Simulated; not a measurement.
Crystal: Ta3Ru.

```
CELL_PARAMETERS angstrom
0.00000 3.21829 3.21829
3.21829 0.00000 3.21829
3.21829 3.21829 0.00000
ATOMIC_POSITIONS crystal
Ta 0.50000 0.50000 0.50000
Ta 0.75000 0.75000 0.75000
Ta 0.25000 0.25000 0.25000
Ru 0.00000 0.00000 0.00000
```

The cell comes from a database or a generator and needn't be the stable form of this composition.

A run of the program on this cell left the log below. Logs are shortened: lines on timing, memory, paths and dates and some standing lists are left out, and cuts for length are marked.

```text
Warning: RAYON_NUM_THREADS=2 ignored (pool sized by the plan → 2); use --threads N
Engine: dft, aarch64-unknown-linux-gnu
Pseudopotentials: kind: paw
Pseudopotential: Ta, paw, valence charge 13, recommended cutoff 420 eV (normal), Ta.paw
Pseudopotential: Ru, paw, valence charge 16, recommended cutoff 420 eV (normal), Ru.paw
Functional definition: PBEsol
  exchange = pbesol_x
  correlation = pbesol_c
Crystal: 4 atoms, lattice volume = 66.666 Å³
Basis set: ecut = 420 eV, 1291 PW (Γ), exchange–correlation on 64×64×64 points (8 copies of the dense FFT grid, shifted against one another)
Bands: 33, of which v1, the nominal top of the filled ones, is band 28 counted from 1 (27 counted from 0)
Symmetry: 48 space group operations
Space group: Fm-3m (ITA 225), of the structure as read, at distance tolerance 4.1e-5 Å
k-points: 20 of 343
Non-local potential: Ta, projectors of the file, l = 0: 3, l = 1: 2, l = 2: 2, l = 3: 1
Non-local potential: Ru, projectors of the file, l = 0: 3, l = 1: 2, l = 2: 2, l = 3: 1
PAW form: soft (Blöchl's): semilocal exchange-correlation on the pseudo side does not see the compensation charge
PAW frozen core: Ta, regenerated for the run's functional, and the local potential with it (the file was generated under x = pbe(κ = 0.804, μ = 0.2195149727645171), c = pbe(β = 0.06672455060314922))
PAW frozen core: Ru, regenerated for the run's functional, and the local potential with it (the file was generated under x = pbe(κ = 0.804, μ = 0.2195149727645171), c = pbe(β = 0.06672455060314922))
PAW one-centre angular grid: Ta, 590 points (default); XC on 64 Gauss nodes
PAW one-centre angular grid: Ru, 590 points (default); XC on 64 Gauss nodes
Initial density: superposition of atomic densities (neutral atoms: chi_scale 0, normalization atom), corrected by the library's trained network
Initial wavefunctions: pseudopotential atomic-orbital guess
Functional: x = pbesol(κ = 0.804, μ = 0.12345679012345678), c = pbesol(β = 0.046)
[... 104 lines left out ...]
  E_paw        = -28220.481391  (= ΣΔE_a)
  E_vpaw       = -572.166780  (= ΣTr[D̂ρ^β])
  E_aug_tail   = 0.000231  (compensation charges beyond the density's cutoff)
  E_ewald      = -6439.583364
  E_core_change = 0.894235  (= ΣΔE_core)
  E_smearing   = -0.011290  (= −TS)
  E_closure    = 0.000000  (closes the sum)
  Σ components = -35236.360453   (vs F -35236.360453, Δ=0.00e0)
--- Forces (eV/Å), atoms counted from 1 ---
  atom   1  Ta    -0.00000000     0.00000000     0.00000000
  atom   2  Ta    -0.00000000    -0.00000000    -0.00000000
  atom   3  Ta     0.00000000     0.00000000     0.00000000
  atom   4  Ru     0.00000000     0.00000000     0.00000000
  max |Σ_I F_I| component: 4.63e-17 eV/Å
--- Stress (GPa, compression-positive) ---
       30.000385       0.000000       0.000000
        0.000000      30.000385       0.000000
        0.000000       0.000000      30.000385
  P = ⅓ Tr σ = 30.0004 GPa (300.004 kbar)
--- Band table (eV; the first three rows and the last of 20) ---
  k-point 0: bands = ["-49.8765", "-44.2731", "-44.1762", "-43.5642", "-19.9407", "-19.9407", "-19.9407", "-11.0736", "-11.0736", "-11.0736", "-11.0688", "-11.0688", "-11.0688", "-9.9773", "-9.9773", "-9.9773", "14.2251", "17.2066", "17.2066", "19.9093", "19.9093", "19.9093", "20.8724", "20.8724", "20.8724", "22.6691", "22.6691", "22.6691", "24.0555", "24.0555", "28.0018", "28.0018", "28.6853"]
  k-point 1: bands = ["-49.8763", "-44.2656", "-44.1793", "-43.5697", "-19.9415", "-19.9415", "-19.9403", "-11.2283", "-11.1739", "-11.1739", "-10.9758", "-10.9758", "-10.8673", "-10.0269", "-9.9673", "-9.9673", "14.6249", "17.4731", "17.4731", "19.3649", "19.7848", "19.7848", "20.8898", "20.9116", "20.9116", "22.4824", "22.4824", "22.9474", "24.1274", "24.1274", "27.1356", "27.7636", "27.7636"]
  k-point 2: bands = ["-49.8757", "-44.2465", "-44.1881", "-43.5825", "-19.9431", "-19.9431", "-19.9391", "-11.2599", "-11.2594", "-11.2594", "-10.9071", "-10.9071", "-10.7940", "-10.0731", "-9.9443", "-9.9443", "15.6980", "18.2085", "18.2085", "18.8582", "19.6381", "19.6381", "20.2188", "20.8306", "20.8306", "21.8638", "21.8638", "23.2094", "24.4593", "24.4593", "24.8222", "26.7980", "26.7980"]
  k-point 19: bands = ["-49.8748", "-44.2087", "-44.2068", "-43.6055", "-19.9491", "-19.9429", "-19.9390", "-11.5521", "-11.3048", "-11.1256", "-11.0657", "-10.6978", "-10.6551", "-10.0462", "-9.9793", "-9.8778", "17.4567", "17.9278", "18.0775", "18.3869", "19.7296", "20.1544", "20.4636", "21.0133", "21.2768", "21.8038", "22.0284", "22.3566", "23.5503", "24.2780", "24.8324", "25.3818", "27.1988"]
--- Relaxed structure (5 steps of the walk, 5 accepted, 2 SCFs on fresh bases) ---
  F+E_penalty+E_count = -35236.36045260 eV   max|allowed force component| = 1.457e-16 eV/Å   (the final SCF, on the basis selected at the relaxed cell)
  cell:  # Å, volume = 59.0644 Å³
    - [7.804278805196488e-34, 3.090996559866619, 3.090996559866619]
    - [3.090996559866619, 1.066843519375037e-33, 3.090996559866619]
    - [3.090996559866619, 3.090996559866619, 4.396748758072796e-34]
  atoms:
    - { symbol: Ta, position: [0.5000000000000001, 0.5000000000000001, 0.5000000000000001] }
    - { symbol: Ta, position: [0.7500000000000002, 0.7500000000000002, 0.7500000000000002] }
    - { symbol: Ta, position: [0.25000000000000006, 0.25000000000000006, 0.25000000000000006] }
    - { symbol: Ru, position: [2.624963867935153e-36, -5.663883076824829e-36, -9.920317994404276e-36] }
```

Problem. What input gives this log?

Solution. Relaxation of cell and atoms with PBEsol, no spin polarisation. The files as run (others can give the same):

input.yaml
```yaml
crystal:
  lattice:
    - [0.0, 3.21828661, 3.21828661]
    - [3.21828661, 0.0, 3.21828661]
    - [3.21828661, 3.21828661, 0.0]
  atoms:
    - { symbol: Ta, position: [0.5, 0.5, 0.5] }
    - { symbol: Ta, position: [0.75, 0.75, 0.75] }
    - { symbol: Ta, position: [0.25, 0.25, 0.25] }
    - { symbol: Ru, position: [0.0, 0.0, 0.0] }
hamiltonian:
  xc: pbesol
  pseudopotentials: { kind: paw }
kpoints:
  mp_grid: { grid: [7, 7, 7] }
scf:
  occupations: { method: fermi_dirac, width: 0.05 }
output:
  forces: true
  stress: true
  eigenvalues: true
relax:
  f_tol: 0.01
  max_steps: 40
  cell: { stress_tol: 0.05, p_target: 30.0 }
```

Potentials or basis: built-in PAW.
Run with:
```bash
$ dft run input.yaml --threads 2 --pin off --max-ram 5632MiB --backend cpu --events-out ev --progress --plain --runs-dir out
```

Caveat: the plane-wave basis is chosen anew once the cell has moved, so the energies of steps on either side of that aren't comparable; the PAW data sets come from PBE, with cores solved anew for the run's functional, which leaves a small shift of forces and pressure.

Cost: the PBEsol cell relaxation behind this (4 atoms in its input) needed 8.9 s of wall time on 2 threads of Arm Neoverse V2, with a peak memory of 0.38 GiB. The host was shared, so the time is rough. The program was a development build.
